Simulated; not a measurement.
# C₇H₉N: a spread of methods and bases

How do the results and run time of C₇H₉N respond when the settings are drawn wide?

Program: an electronic-structure code, Gaussian basis. Level of theory: the settings change from run to run. These are calculated values, not measurements.

### 1 The molecule

The structure was relaxed beforehand with PBE0-D4 in a triple-zeta def2 set.

SMILES `Cc1cccnc1C`, 17 atoms, charge 0, spin multiplicity 1.

Atoms are counted from 1 here; the program's logs count them from 0.

Bond lengths: C1–C2 1.495 Å, C1–H9 1.094 Å, C1–H10 1.091 Å, C1–H11 1.094 Å, C2–C3 1.386 Å, C2–C7 1.404 Å, C3–C4 1.385 Å, C3–H12 1.086 Å, C4–C5 1.383 Å, C4–H13 1.083 Å, C5–N6 1.328 Å, C5–H14 1.087 Å, N6–C7 1.330 Å, C7–C8 1.496 Å, C8–H15 1.088 Å, C8–H16 1.094 Å, C8–H17 1.094 Å. Angles: C2–C1–H9 111.5°, C2–C1–H10 111.0°, C2–C1–H11 111.5°, H9–C1–H10 108.0°, H9–C1–H11 106.7°, H10–C1–H11 108.0°, C1–C2–C3 121.4°, C1–C2–C7 121.1°, C3–C2–C7 117.5°, C2–C3–C4 120.0°, C2–C3–H12 119.6°, C4–C3–H12 120.4°, C3–C4–C5 117.9°, C3–C4–H13 121.4°, C5–C4–H13 120.7°, C4–C5–N6 123.3°, C4–C5–H14 120.6°, N6–C5–H14 116.1° and more.

### 2 B2GP-PLYP/def2-TZVP

This run has charge +1, multiplicity 2, density fitting with cc-pVTZ-jkfit, high accuracy, the search for lower states set to off.

Contents of in.yaml:

```yaml
crystal:
  periodic: [false, false, false]
  atoms:
    - {symbol: C, position_ang: [1.018380, -1.257959, 1.135011]}
    - {symbol: C, position_ang: [0.516924, -0.310492, 0.092467]}
    - {symbol: C, position_ang: [1.300748, 0.050009, -0.991877]}
    - {symbol: C, position_ang: [0.807436, 0.930334, -1.940719]}
    - {symbol: C, position_ang: [-0.472302, 1.422957, -1.763316]}
    - {symbol: N, position_ang: [-1.243554, 1.093229, -0.733506]}
    - {symbol: C, position_ang: [-0.768214, 0.247722, 0.176781]}
    - {symbol: C, position_ang: [-1.675985, -0.090726, 1.316248]}
    - {symbol: H, position_ang: [1.029773, -0.794409, 2.125861]}
    - {symbol: H, position_ang: [2.032337, -1.589382, 0.907044]}
    - {symbol: H, position_ang: [0.382393, -2.144910, 1.210038]}
    - {symbol: H, position_ang: [2.300459, -0.361434, -1.091181]}
    - {symbol: H, position_ang: [1.400825, 1.227305, -2.796923]}
    - {symbol: H, position_ang: [-0.902915, 2.116349, -2.480681]}
    - {symbol: H, position_ang: [-2.619104, 0.439114, 1.197056]}
    - {symbol: H, position_ang: [-1.875875, -1.165680, 1.361118]}
    - {symbol: H, position_ang: [-1.231356, 0.187973, 2.276557]}
basis:
  gaussian: {orbitals: def2-TZVP, fitting: {mean_field: cc-pVTZ-jkfit}}
total_charge: 1
magnetization: {spin_polarized: true, initial_magnetization: 1}
hamiltonian: {xc: {name: B2GP-PLYP}}
accuracy: high
scf: {lower_state_search: off}
output: {forces: true}
```

On the command line:

```console
> dft run in.yaml --threads 2 --pin off --events-out ev --progress --plain --max-ram 31744MiB --backend cuda --devices 0, --max-vram 18GiB
```

What it wrote (excerpt; [...] marks lines left out):

```text
Functional definition: B2GP-PLYP
  name "B2GP-PLYP"
  cite "Karton, Tarnopolsky, Lamère, Schatz & Martin, J. Phys. Chem. A 112, 12868 (2008) doi:10.1021/jp801805p"
  cite "Becke, Phys. Rev. A 38, 3098 (1988) doi:10.1103/PhysRevA.38.3098"
  cite "Lee, Yang & Parr, Phys. Rev. B 37, 785 (1988) doi:10.1103/PhysRevB.37.785"
[...]
902 factors; integrals over basis functions are off by at most 4.8e-1 eV
[...]
mean field -8866.09513528 eV, -325.8229865665 hartree, gradient 4.2e-8 eV, S^2 0.801888; 0 other end points of the search recorded, 0 dependent functions left out
8 core orbitals not correlated: weight in the atoms' cores, before any rotation towards them, 1.000 or more for the frozen orbitals, at most 0.000 for the correlated occupied ones
reference -8866.09515938 eV, -325.8229874520 hartree; 21, 20 occupied and 273, 274 virtual orbitals, 902 factors
second order -39.19838790 eV of doubles, -0.00000000 eV of singles
[...]
Total energy: -8880.20657902 eV, -326.3415725588 hartree
Atom 0 at     1.018380    -1.257959     1.135011 Å, force     0.291158     0.088848    -0.338275 eV/Å
Atom 1 at     0.516924    -0.310492     0.092467 Å, force     1.914834    -1.228919     0.460538 eV/Å
Atom 2 at     1.300748     0.050009    -0.991877 Å, force     0.748815     0.228371    -0.864973 eV/Å
Atom 3 at     0.807436     0.930334    -1.940719 Å, force     2.136270    -1.170859     0.217315 eV/Å
Atom 4 at    -0.472302     1.422957    -1.763316 Å, force    -2.118275     0.716450     0.439063 eV/Å
Atom 5 at    -1.243554     1.093229    -0.733506 Å, force    -0.191520     0.279796    -0.276651 eV/Å
Atom 6 at    -0.768214     0.247722     0.176781 Å, force    -2.479506     0.686018     0.740697 eV/Å
Atom 7 at    -1.675985    -0.090726     1.316248 Å, force    -0.092501     0.270188    -0.338456 eV/Å
Atom 8 at     1.029773    -0.794409     2.125861 Å, force    -0.113368     0.034211    -0.083986 eV/Å
Atom 9 at     2.032337    -1.589382     0.907044 Å, force    -0.163473     0.073430     0.007483 eV/Å
Atom 10 at     0.382393    -2.144910     1.210038 Å, force    -0.068898     0.125793    -0.022216 eV/Å
Atom 11 at     2.300459    -0.361434    -1.091181 Å, force    -0.173221     0.088105    -0.007541 eV/Å
Atom 12 at     1.400825     1.227305    -2.796923 Å, force    -0.039963    -0.040878     0.088375 eV/Å
Atom 13 at    -0.902915     2.116349    -2.480681 Å, force     0.024822    -0.078472     0.097945 eV/Å
Atom 14 at    -2.619104     0.439114     1.197056 Å, force     0.136757    -0.061447    -0.004517 eV/Å
Atom 15 at    -1.875875    -1.165680     1.361118 Å, force     0.115713     0.040976    -0.025931 eV/Å
Atom 16 at    -1.231356     0.187973     2.276557 Å, force     0.072355    -0.051613    -0.088870 eV/Å
Dipole moment:     0.456855    -0.135160    -0.122830 e Å
Checks for a lower state left out: starts, cluster_reference, orbital_swaps, neighbouring_geometries, increment
```

It took 9.5 s on 1 × H100 (card shared with other runs) with 2 threads of AMD EPYC 7R13, shared host; peak host memory 1.5 GiB.

Largest force 2.677 eV/Å, ⟨S²⟩ 0.802.

### 3 BCCD(T)/def2-SVPD

Set apart from the defaults: multiplicity 3, finite nuclei, correlated electrons set to outside_noble_gas.

Edit in.yaml of step 2 so:

```diff
@@ -21,8 +21,5 @@
 basis:
-  gaussian: {orbitals: def2-TZVP, fitting: {mean_field: cc-pVTZ-jkfit}}
-total_charge: 1
-magnetization: {spin_polarized: true, initial_magnetization: 1}
-hamiltonian: {xc: {name: B2GP-PLYP}}
-accuracy: high
-scf: {lower_state_search: off}
-output: {forces: true}
+  gaussian: {orbitals: def2-SVPD, nuclear_model: gaussian}
+magnetization: {spin_polarized: true, initial_magnetization: 2}
+hamiltonian: {xc: {name: HF}}
+correlation: {method: bccd_t, electrons: outside_noble_gas}
```

Launched as before.

What it wrote (excerpt; [...] marks lines left out):

```text
Functional definition: HF
  name "HF"
  cite "Fock, Z. Phys. 61, 126 (1930) doi:10.1007/BF01340294"
  parent pbe
[...]
2321 factors; integrals over basis functions are off by at most 9.2e-4 eV
[...]
mean field -8827.97872708 eV, -324.4222344013 hartree, gradient 2.3e-6 eV, S^2 2.337397; 17 other end points of the search recorded, 0 dependent functions left out
determinant -8827.97872708 eV, -324.4222344013 hartree, with singles and doubles -8859.56705227 eV, -325.5830839406 hartree
determinant -8827.78715612 eV, -324.4151942982 hartree, with singles and doubles -8859.38573802 eV, -325.5764207648 hartree
determinant -8827.72001013 eV, -324.4127267286 hartree, with singles and doubles -8859.28819983 eV, -325.5728363024 hartree
determinant -8827.59387191 eV, -324.4080912345 hartree, with singles and doubles -8859.49478859 eV, -325.5804282993 hartree
[...]
determinant -8825.49237293 eV, -324.3308625716 hartree, with singles and doubles -8857.66480802 eV, -325.5131777540 hartree
determinant -8825.04765808 eV, -324.3145196022 hartree, with singles and doubles -8856.92586547 eV, -325.4860221160 hartree
determinant -8824.55049289 eV, -324.2962491187 hartree, with singles and doubles -8856.55636988 eV, -325.4724434037 hartree
8 core orbitals not correlated: weight in the atoms' cores, before any rotation towards them, 1.000 or more for the frozen orbitals, at most 0.000 for the correlated occupied ones
reference -8827.97872708 eV, -324.4222344013 hartree; 22, 20 occupied and 202, 204 virtual orbitals, 2321 factors
second order -29.03452027 eV of doubles, -0.00000000 eV of singles
cycle   1  -31.44778628 eV  change    1.0e-1 eV  update   2.0e-2
[...]
cycle  22  -31.46797316 eV  change   -5.0e-5 eV  update   6.9e-6
perturbative correction -1.42680441 eV, -0.0524340948 hartree
Total energy: -8860.87350465 eV, -325.6310951800 hartree
```

Wall time 6.1 min (1 × H100 (card shared with other runs) with 2 threads of AMD EPYC 7R13, shared host); peak host memory 3.9 GiB.

⟨S²⟩ 2.337. The spin excess of 0.34 shows a contaminated determinant.

### 4 r2SCAN50/def2-SVP

Options: D3(BJ) dispersion, high accuracy, the search for lower states set to full.

Edit in.yaml of step 3 so:

```diff
@@ -21,5 +21,6 @@
 basis:
-  gaussian: {orbitals: def2-SVPD, nuclear_model: gaussian}
-magnetization: {spin_polarized: true, initial_magnetization: 2}
-hamiltonian: {xc: {name: HF}}
-correlation: {method: bccd_t, electrons: outside_noble_gas}
+  gaussian: {orbitals: def2-SVP}
+hamiltonian: {xc: {name: r2SCAN50}, dispersion: d3bj}
+accuracy: high
+scf: {lower_state_search: full}
+output: {forces: true}
```

On the command line:

```console
> dft run in.yaml --threads 2 --pin off --events-out ev --progress --plain --max-ram 31744MiB --backend cpu
```

What it wrote (excerpt; [...] marks lines left out):

```text
Warning: the engine holds no damping parameters fitted to this dispersion correction and functional, so the run takes those fitted to r2scan50 beside the three-body term, which d3bj leaves out (hamiltonian.dispersion, under Limitations)
Functional definition: r2SCAN50
  name "r2SCAN50"
  cite "Bursch, Neugebauer, Ehlert & Grimme, J. Chem. Phys. 156, 134105 (2022) doi:10.1063/5.0086040"
  cite "Furness, Kaplan, Ning, Perdew & Sun, J. Phys. Chem. Lett. 11, 8208 (2020) doi:10.1021/acs.jpclett.0c02405"
  cite "Furness, Kaplan, Ning, Perdew & Sun, J. Phys. Chem. Lett. 11, 9248 (2020) doi:10.1021/acs.jpclett.0c03077"
  parent r2scan
[...]
3978 factors; integrals over basis functions are off by at most 1.7e-8 eV
[...]
mean field -8882.43761590 eV, -326.4235616520 hartree, gradient 2.6e-8 eV, S^2 0.000000; 0 other end points of the search recorded, 0 dependent functions left out
[...]
reference -8882.43761643 eV, -326.4235616712 hartree; 29, 29 occupied and 128, 128 virtual orbitals, 3978 factors
[...]
Atom 6 at    -0.768214     0.247722     0.176781 Å, force    -0.231488     0.267984    -0.231024 eV/Å
Atom 7 at    -1.675985    -0.090726     1.316248 Å, force     0.094760    -0.030460    -0.022042 eV/Å
Atom 8 at     1.029773    -0.794409     2.125861 Å, force     0.004426    -0.010712    -0.050279 eV/Å
Atom 9 at     2.032337    -1.589382     0.907044 Å, force    -0.047685     0.015492     0.010790 eV/Å
Atom 10 at     0.382393    -2.144910     1.210038 Å, force     0.028958     0.039893    -0.016311 eV/Å
Atom 11 at     2.300459    -0.361434    -1.091181 Å, force    -0.021490     0.011472    -0.001714 eV/Å
Atom 12 at     1.400825     1.227305    -2.796923 Å, force    -0.011915    -0.004356     0.014762 eV/Å
Atom 13 at    -0.902915     2.116349    -2.480681 Å, force     0.016382    -0.007701    -0.000915 eV/Å
Atom 14 at    -2.619104     0.439114     1.197056 Å, force     0.046588    -0.009367    -0.018912 eV/Å
Atom 15 at    -1.875875    -1.165680     1.361118 Å, force     0.007434     0.053601    -0.016071 eV/Å
Atom 16 at    -1.231356     0.187973     2.276557 Å, force    -0.018111    -0.001644    -0.053608 eV/Å
Dipole moment:     0.375084    -0.246694     0.099122 e Å
```

Run time: 26 s. Hardware: 2 threads of AMD EPYC 7R13, shared host; peak memory 1.1 GiB.

Largest force 0.645 eV/Å, dipole 2.21 D.

### 5 revPBE/aug-cc-pVTZ

This run has multiplicity 3, coordinates scaled by 1.12, a grid of angular degree 11.

Contents of in.yaml:

```yaml
crystal:
  periodic: [false, false, false]
  atoms:
    - {symbol: C, position_ang: [1.140585, -1.408914, 1.271212]}
    - {symbol: C, position_ang: [0.578955, -0.347751, 0.103564]}
    - {symbol: C, position_ang: [1.456838, 0.056010, -1.110902]}
    - {symbol: C, position_ang: [0.904328, 1.041974, -2.173605]}
    - {symbol: C, position_ang: [-0.528978, 1.593712, -1.974913]}
    - {symbol: N, position_ang: [-1.392781, 1.224417, -0.821527]}
    - {symbol: C, position_ang: [-0.860399, 0.277449, 0.197995]}
    - {symbol: C, position_ang: [-1.877104, -0.101613, 1.474198]}
    - {symbol: H, position_ang: [1.153346, -0.889739, 2.380965]}
    - {symbol: H, position_ang: [2.276217, -1.780108, 1.015890]}
    - {symbol: H, position_ang: [0.428280, -2.402299, 1.355242]}
    - {symbol: H, position_ang: [2.576514, -0.404806, -1.222123]}
    - {symbol: H, position_ang: [1.568924, 1.374582, -3.132554]}
    - {symbol: H, position_ang: [-1.011264, 2.370311, -2.778363]}
    - {symbol: H, position_ang: [-2.933396, 0.491808, 1.340703]}
    - {symbol: H, position_ang: [-2.100980, -1.305562, 1.524452]}
    - {symbol: H, position_ang: [-1.379119, 0.210529, 2.549744]}
basis:
  gaussian: {orbitals: aug-cc-pVTZ, final_grid: {core_spheres: 5, valence_spheres: 4, degree: 11}}
magnetization: {spin_polarized: true, initial_magnetization: 2}
hamiltonian: {xc: {name: revPBE}}
```

On the command line:

```console
> dft run in.yaml --threads 2 --pin off --events-out ev --progress --plain --max-ram 31744MiB --backend cuda --devices 0, --max-vram 18GiB
```

What it wrote (excerpt; [...] marks lines left out):

```text
Functional definition: revPBE
  name "revPBE"
  cite "Zhang & Yang, Phys. Rev. Lett. 80, 890 (1998) doi:10.1103/PhysRevLett.80.890"
  cite "Perdew, Burke & Ernzerhof, Phys. Rev. Lett. 77, 3865 (1996) doi:10.1103/PhysRevLett.77.3865"
[...]
2160 factors; their error is unknown
[...]
mean field -8888.60964124 eV, -326.6503793997 hartree, gradient 1.7e-5 eV, S^2 2.056338; 6 other end points of the search recorded, 0 dependent functions left out
reference -8888.60978605 eV, -326.6503847212 hartree; 30, 28 occupied and 545, 547 virtual orbitals, 2160 factors
Total energy: -8888.60978605 eV, -326.6503847212 hartree
```

Wall time 15 s (1 × H100 (card shared with other runs) with 2 threads of AMD EPYC 7R13, shared host); peak host memory 1.5 GiB.

⟨S²⟩ 2.056.

### 6 wPBEh/aug-pcseg-2

Options: high accuracy.

Contents of in.yaml:

```yaml
crystal:
  periodic: [false, false, false]
  atoms:
    - {symbol: C, position_ang: [1.018380, -1.257959, 1.135011]}
    - {symbol: C, position_ang: [0.516924, -0.310492, 0.092467]}
    - {symbol: C, position_ang: [1.300748, 0.050009, -0.991877]}
    - {symbol: C, position_ang: [0.807436, 0.930334, -1.940719]}
    - {symbol: C, position_ang: [-0.472302, 1.422957, -1.763316]}
    - {symbol: N, position_ang: [-1.243554, 1.093229, -0.733506]}
    - {symbol: C, position_ang: [-0.768214, 0.247722, 0.176781]}
    - {symbol: C, position_ang: [-1.675985, -0.090726, 1.316248]}
    - {symbol: H, position_ang: [1.029773, -0.794409, 2.125861]}
    - {symbol: H, position_ang: [2.032337, -1.589382, 0.907044]}
    - {symbol: H, position_ang: [0.382393, -2.144910, 1.210038]}
    - {symbol: H, position_ang: [2.300459, -0.361434, -1.091181]}
    - {symbol: H, position_ang: [1.400825, 1.227305, -2.796923]}
    - {symbol: H, position_ang: [-0.902915, 2.116349, -2.480681]}
    - {symbol: H, position_ang: [-2.619104, 0.439114, 1.197056]}
    - {symbol: H, position_ang: [-1.875875, -1.165680, 1.361118]}
    - {symbol: H, position_ang: [-1.231356, 0.187973, 2.276557]}
basis:
  gaussian: {orbitals: aug-pcseg-2}
hamiltonian: {xc: {name: wPBEh}}
accuracy: high
```

Same command.

What it wrote (excerpt; [...] marks lines left out):

```text
Functional definition: wPBEh
  name "wPBEh"
  cite "Heyd, Scuseria & Ernzerhof, J. Chem. Phys. 118, 8207 (2003) doi:10.1063/1.1564060"
  cite "Krukau, Vydrov, Izmaylov & Scuseria, J. Chem. Phys. 125, 224106 (2006) doi:10.1063/1.2404663"
  cite "Heyd & Scuseria, J. Chem. Phys. 120, 7274 (2004) doi:10.1063/1.1668634"
  cite "Ernzerhof & Perdew, J. Chem. Phys. 109, 3313 (1998) doi:10.1063/1.476928"
  cite "Perdew, Burke & Ernzerhof, Phys. Rev. Lett. 77, 3865 (1996) doi:10.1103/PhysRevLett.77.3865"
  parent pbe
[...]
8313 factors; integrals over basis functions are off by at most 3.6e-9 eV
247 factors; integrals over basis functions are off by at most 1.5e-9 eV
[...]
mean field -8889.24670097 eV, -326.6737909127 hartree, gradient 6.8e-8 eV, S^2 0.000000; 0 other end points of the search recorded, 3 dependent functions left out
reference -8889.24671113 eV, -326.6737912862 hartree; 29, 29 occupied and 543, 543 virtual orbitals, 8313 factors
Total energy: -8889.24671113 eV, -326.6737912862 hartree
```

It took 17 s on 1 × H100 (card shared with other runs) with 2 threads of AMD EPYC 7R13, shared host; peak host memory 2.1 GiB.

### 7 wB97/aug-pcseg-2

Options: density fitting with cc-pVTZ-jkfit.

Edit in.yaml of step 6 so:

```diff
@@ -21,4 +21,4 @@
 basis:
-  gaussian: {orbitals: aug-pcseg-2}
-hamiltonian: {xc: {name: wPBEh}}
-accuracy: high
+  gaussian: {orbitals: aug-pcseg-2, fitting: {mean_field: cc-pVTZ-jkfit}}
+hamiltonian: {xc: {name: wB97}}
+output: {forces: true}
```

Launched as before.

What it wrote (excerpt; [...] marks lines left out):

```text
Functional definition: wB97
  name "wB97"
  cite "Chai & Head-Gordon, J. Chem. Phys. 128, 084106 (2008) doi:10.1063/1.2834918"
  cite "Becke, J. Chem. Phys. 107, 8554 (1997) doi:10.1063/1.475007"
[...]
  # The coefficients of nought are those of the uniform gas.
[...]
      + integral(e_c_pw_opposite_spin*poly(b97_u_opposite, 1, cos1, cos2, cos3, cos4))
902 factors; integrals over basis functions are off by at most 7.8e-1 eV
902 factors; integrals over basis functions are off by at most 2.3e-2 eV
[...]
mean field -8897.22490443 eV, -326.9669844823 hartree, gradient 3.4e-5 eV, S^2 0.000000; 0 other end points of the search recorded, 3 dependent functions left out
[...]
reference -8897.22488321 eV, -326.9669837022 hartree; 29, 29 occupied and 543, 543 virtual orbitals, 902 factors
Total energy: -8897.22488321 eV, -326.9669837022 hartree
[...]
Atom 7 at    -1.675985    -0.090726     1.316248 Å, force    -0.165993    -0.088422     0.247747 eV/Å
Atom 8 at     1.029773    -0.794409     2.125861 Å, force     0.001274    -0.005583    -0.035209 eV/Å
Atom 9 at     2.032337    -1.589382     0.907044 Å, force    -0.019583     0.003045     0.009270 eV/Å
Atom 10 at     0.382393    -2.144910     1.210038 Å, force     0.017959     0.028607    -0.012342 eV/Å
Atom 11 at     2.300459    -0.361434    -1.091181 Å, force     0.011824    -0.003652    -0.002940 eV/Å
Atom 12 at     1.400825     1.227305    -2.796923 Å, force    -0.010636     0.003475     0.002319 eV/Å
Atom 13 at    -0.902915     2.116349    -2.480681 Å, force     0.002979    -0.003782     0.002815 eV/Å
Atom 14 at    -2.619104     0.439114     1.197056 Å, force     0.015057    -0.015460     0.012144 eV/Å
Atom 15 at    -1.875875    -1.165680     1.361118 Å, force     0.011858     0.034120    -0.014731 eV/Å
Atom 16 at    -1.231356     0.187973     2.276557 Å, force    -0.004433    -0.001676    -0.039251 eV/Å
Dipole moment:     0.379778    -0.246431     0.095356 e Å
```

Wall time 3.8 s (1 × H100 (card shared with other runs) with 2 threads of AMD EPYC 7R13, shared host); peak host memory 1.2 GiB.

Largest force 0.313 eV/Å, dipole 2.22 D.

### 8 RPBE/pcseg-2

Options: atoms shaken by 0.03 Å, D3(BJ) with three-body dispersion.

Contents of in.yaml:

```yaml
crystal:
  periodic: [false, false, false]
  atoms:
    - {symbol: C, position_ang: [1.037882, -1.258046, 1.122097]}
    - {symbol: C, position_ang: [0.523165, -0.332370, 0.072428]}
    - {symbol: C, position_ang: [1.304243, 0.014191, -0.943980]}
    - {symbol: C, position_ang: [0.759122, 1.012103, -1.937945]}
    - {symbol: C, position_ang: [-0.474670, 1.487245, -1.758049]}
    - {symbol: N, position_ang: [-1.199827, 1.097325, -0.716035]}
    - {symbol: C, position_ang: [-0.726702, 0.276223, 0.233677]}
    - {symbol: C, position_ang: [-1.629237, -0.038205, 1.284489]}
    - {symbol: H, position_ang: [1.061579, -0.793789, 2.123306]}
    - {symbol: H, position_ang: [2.062562, -1.575941, 0.899783]}
    - {symbol: H, position_ang: [0.403580, -2.121769, 1.173679]}
    - {symbol: H, position_ang: [2.280747, -0.362473, -1.130951]}
    - {symbol: H, position_ang: [1.400825, 1.230861, -2.857214]}
    - {symbol: H, position_ang: [-0.871795, 2.168791, -2.522973]}
    - {symbol: H, position_ang: [-2.694404, 0.439157, 1.181130]}
    - {symbol: H, position_ang: [-1.928516, -1.179321, 1.356720]}
    - {symbol: H, position_ang: [-1.256784, 0.188618, 2.279786]}
basis:
  gaussian: {orbitals: pcseg-2}
hamiltonian: {xc: {name: RPBE}, dispersion: d3bjatm}
output: {forces: true}
```

Same command.

What it wrote (excerpt; [...] marks lines left out):

```text
Functional definition: RPBE
  name "RPBE"
  cite "Hammer, Hansen & Nørskov, Phys. Rev. B 59, 7413 (1999) doi:10.1103/PhysRevB.59.7413"
  cite "Perdew, Burke & Ernzerhof, Phys. Rev. Lett. 77, 3865 (1996) doi:10.1103/PhysRevLett.77.3865"
[...]
1740 factors; their error is unknown
[...]
mean field -8898.81700647 eV, -327.0254931528 hartree, gradient 3.3e-5 eV, S^2 0.000000; 0 other end points of the search recorded, 0 dependent functions left out
[...]
reference -8898.81706610 eV, -327.0254953442 hartree; 29, 29 occupied and 337, 337 virtual orbitals, 1740 factors
Total energy: -8900.99629888 eV, -327.1055806718 hartree
Atom 0 at     1.037882    -1.258046     1.122097 Å, force     0.578320     0.183490     0.401771 eV/Å
Atom 1 at     0.523165    -0.332370     0.072428 Å, force     0.007799    -0.617811     2.596710 eV/Å
[...]
Atom 7 at    -1.629237    -0.038205     1.284489 Å, force    -4.303649    -2.084358     2.099724 eV/Å
Atom 8 at     1.061579    -0.793789     2.123306 Å, force    -0.148290    -0.008684    -0.128358 eV/Å
Atom 9 at     2.062562    -1.575941     0.899783 Å, force     0.015655    -0.097224    -0.070142 eV/Å
Atom 10 at     0.403580    -2.121769     1.173679 Å, force    -0.441588    -0.828451     0.239596 eV/Å
Atom 11 at     2.280747    -0.362473    -1.130951 Å, force     0.817072    -0.476360     0.045447 eV/Å
Atom 12 at     1.400825     1.230861    -2.857214 Å, force    -0.838643    -0.058770     1.221631 eV/Å
Atom 13 at    -0.871795     2.168791    -2.522973 Å, force    -0.448744    -0.013529     0.395954 eV/Å
Atom 14 at    -2.694404     0.439157     1.181130 Å, force     2.025220    -0.351916    -0.043129 eV/Å
Atom 15 at    -1.928516    -1.179321     1.356720 Å, force     0.866809     1.601692    -0.253472 eV/Å
Atom 16 at    -1.256784     0.188618     2.279786 Å, force     0.226860     0.157476     0.414008 eV/Å
Dipole moment:     0.330976    -0.256216     0.122062 e Å
```

Wall time 2 s (1 × H100 (card shared with other runs) with 2 threads of AMD EPYC 7R13, shared host); peak host memory 0.89 GiB.

Largest force 5.580 eV/Å, dipole 2.09 D.

(Part 1 of 2 ends here.)
